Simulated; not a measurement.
**SrSn2As2: one candidate structure**

Where does SrSn2As2 go from the start given, structure reported for this formula (R3m, No. 160)?

Computed with an electronic-structure code (DFT PBE, scalar-relativistic, plane waves, PAW, unless a step's input says otherwise).

1 further run of the same task is left out (it didn't finish).

## (1) The structure to begin with

Symmetry: R3m, No. 160, trigonal system. The conventional cell has a = 4.204 Å, b = 4.204 Å, c = 26.728 Å, α = 90.00°, β = 90.00°, γ = 120.00°. Sr (site symmetry 3m) has 6 As at 3.13 to 3.15 Å in its first shell of neighbours. Sn (site symmetry 3m) is surrounded by 3 As at 2.79 Å. Sn (site symmetry 3m) has 3 As at 2.77 Å in its first shell of neighbours. As (site symmetry 3m) has 3 Sn at 2.79 Å and 3 Sr at 3.13 Å in its first shell of neighbours. Around As (site symmetry 3m) lie 3 Sn at 2.77 Å and 3 Sr at 3.15 Å.

Structure file:

```
Sr Sn As
1.0
     2.10200    1.21359    8.90933
    -2.10200    1.21359    8.90933
     0.00000   -2.42718    8.90933
Sr Sn As
1 2 2
Cartesian
  0.0000 0.0000 21.1632
  0.0000 0.0000 0.0000
  0.0000 0.0000 15.5851
  0.0000 0.0000 10.2849
  0.0000 0.0000 5.3456
```

## (2) Probe: one point at the start

The input, input.yaml:

```yaml
crystal:
  lattice:
    - [2.1019998273, 1.2135901661, 8.90933]
    - [-2.1019998273, 1.2135901661, 8.90933]
    - [0.0, -2.4271803323, 8.90933]
  atoms:
    - { symbol: Sr, position: [0.7918, 0.7918, 0.7918] }
    - { symbol: Sn, position: [0.0, 0.0, 0.0] }
    - { symbol: Sn, position: [0.5831, 0.5831, 0.5831] }
    - { symbol: As, position: [0.3848, 0.3848, 0.3848] }
    - { symbol: As, position: [0.2, 0.2, 0.2] }
basis:
  ecutwfc: 420
kpoints:
  mp_grid: { grid: [6, 6, 6] }
hamiltonian:
  xc: pbe
scf:
  occupations: { method: gaussian, width: 0.1 }
  lower_state_search: "off"
output:
  forces: true
  stress: true
  eigenvalues: true
```

On the command line:

```sh
$ dft run input.yaml --threads 1 --pin off --max-ram 2560MiB --backend cpu --events-out ev --progress --plain --runs-dir out
```

What it wrote, cut to the lines that bear on the results:

```text
Warning: RAYON_NUM_THREADS=1 ignored (pool sized by the plan → 1); use --threads N
[...]
Pseudopotentials: kind: paw
Pseudopotential: Sr, paw, valence charge 10, recommended cutoff 420 eV (normal), Sr.paw
Pseudopotential: Sn, paw, valence charge 14, recommended cutoff 420 eV (normal), Sn.paw
Pseudopotential: As, paw, valence charge 15, recommended cutoff 420 eV (normal), As.paw
Functional definition: PBE
[...]
Crystal: 5 atoms, lattice volume = 136.364 Å³
Basis set: ecut = 420 eV, 2621 PW (Γ), FFT grids on a1−a3, a2−a3, a3, exchange–correlation on 60×60×128 points (8 copies of the dense FFT grid, shifted against one another)
Bands: 41, of which v1, the nominal top of the filled ones, is band 34 counted from 1 (33 counted from 0)
Symmetry: 6 space group operations
Space group: R3m (ITA 160), of the structure as read, at distance tolerance 5.1e-5 Å
k-points: 32 of 216 (time reversal used)
[...]
SCF iter   1: F=—  HF=-25307.644410 eV  |F-HF|=—  |Δ(HF+E_count)|=         —  Δρ=1.64e-3  dr2=7.62e-3  ethr=1.77e-3  ⟨swp⟩=9.3  Hψ=6261  notcnv=0
[...]
SCF iter   8: F=-25307.642511 eV  HF=-25307.642511 eV  |F-HF|=2.23e-8  |Δ(HF+E_count)|=   1.00e-7  Δρ=3.70e-6  dr2=5.82e-8  ethr=1.47e-10  ⟨swp⟩=9.0  Hψ=6361  notcnv=0
[...]
SCF converged after 8 iterations
Free energy (F): -25307.642511 eV
[...]
E sigma→0 (E₀):  -25307.641959 eV
Entropy (-TS):   -0.001105 eV (-0.221 meV/atom)
Fermi energy:    10.035437 eV
[...]
--- Forces (eV/Å), atoms counted from 1 ---
  atom   1  Sr     0.00000000    -0.00000000     0.01994066
  atom   2  Sn     0.00000000    -0.00000000     0.01934293
  atom   3  Sn    -0.00000000    -0.00000000     0.16251039
  atom   4  As     0.00000000    -0.00000000     0.08305473
  atom   5  As    -0.00000000     0.00000000    -0.28468026
[...]
--- Stress (GPa, compression-positive) ---
        2.644879       0.000000       0.000000
        0.000000       2.644879       0.000000
        0.000000       0.000000       1.862588
  P = ⅓ Tr σ = 2.3841 GPa (23.841 kbar)
--- Band table (eV; the first three rows and the last of 32) ---
[...]
```

Wall time 14 s (1 thread of Arm Neoverse V2, shared host); peak memory 0.42 GiB.

From the probe: pressure 2.4 GPa, largest force 0.28 eV/Å, gap on this mesh 0.11 eV. By this gap the next run takes a mesh of 12×12×12 and a smearing of 0.01 eV.

[end of part 1 of 2]
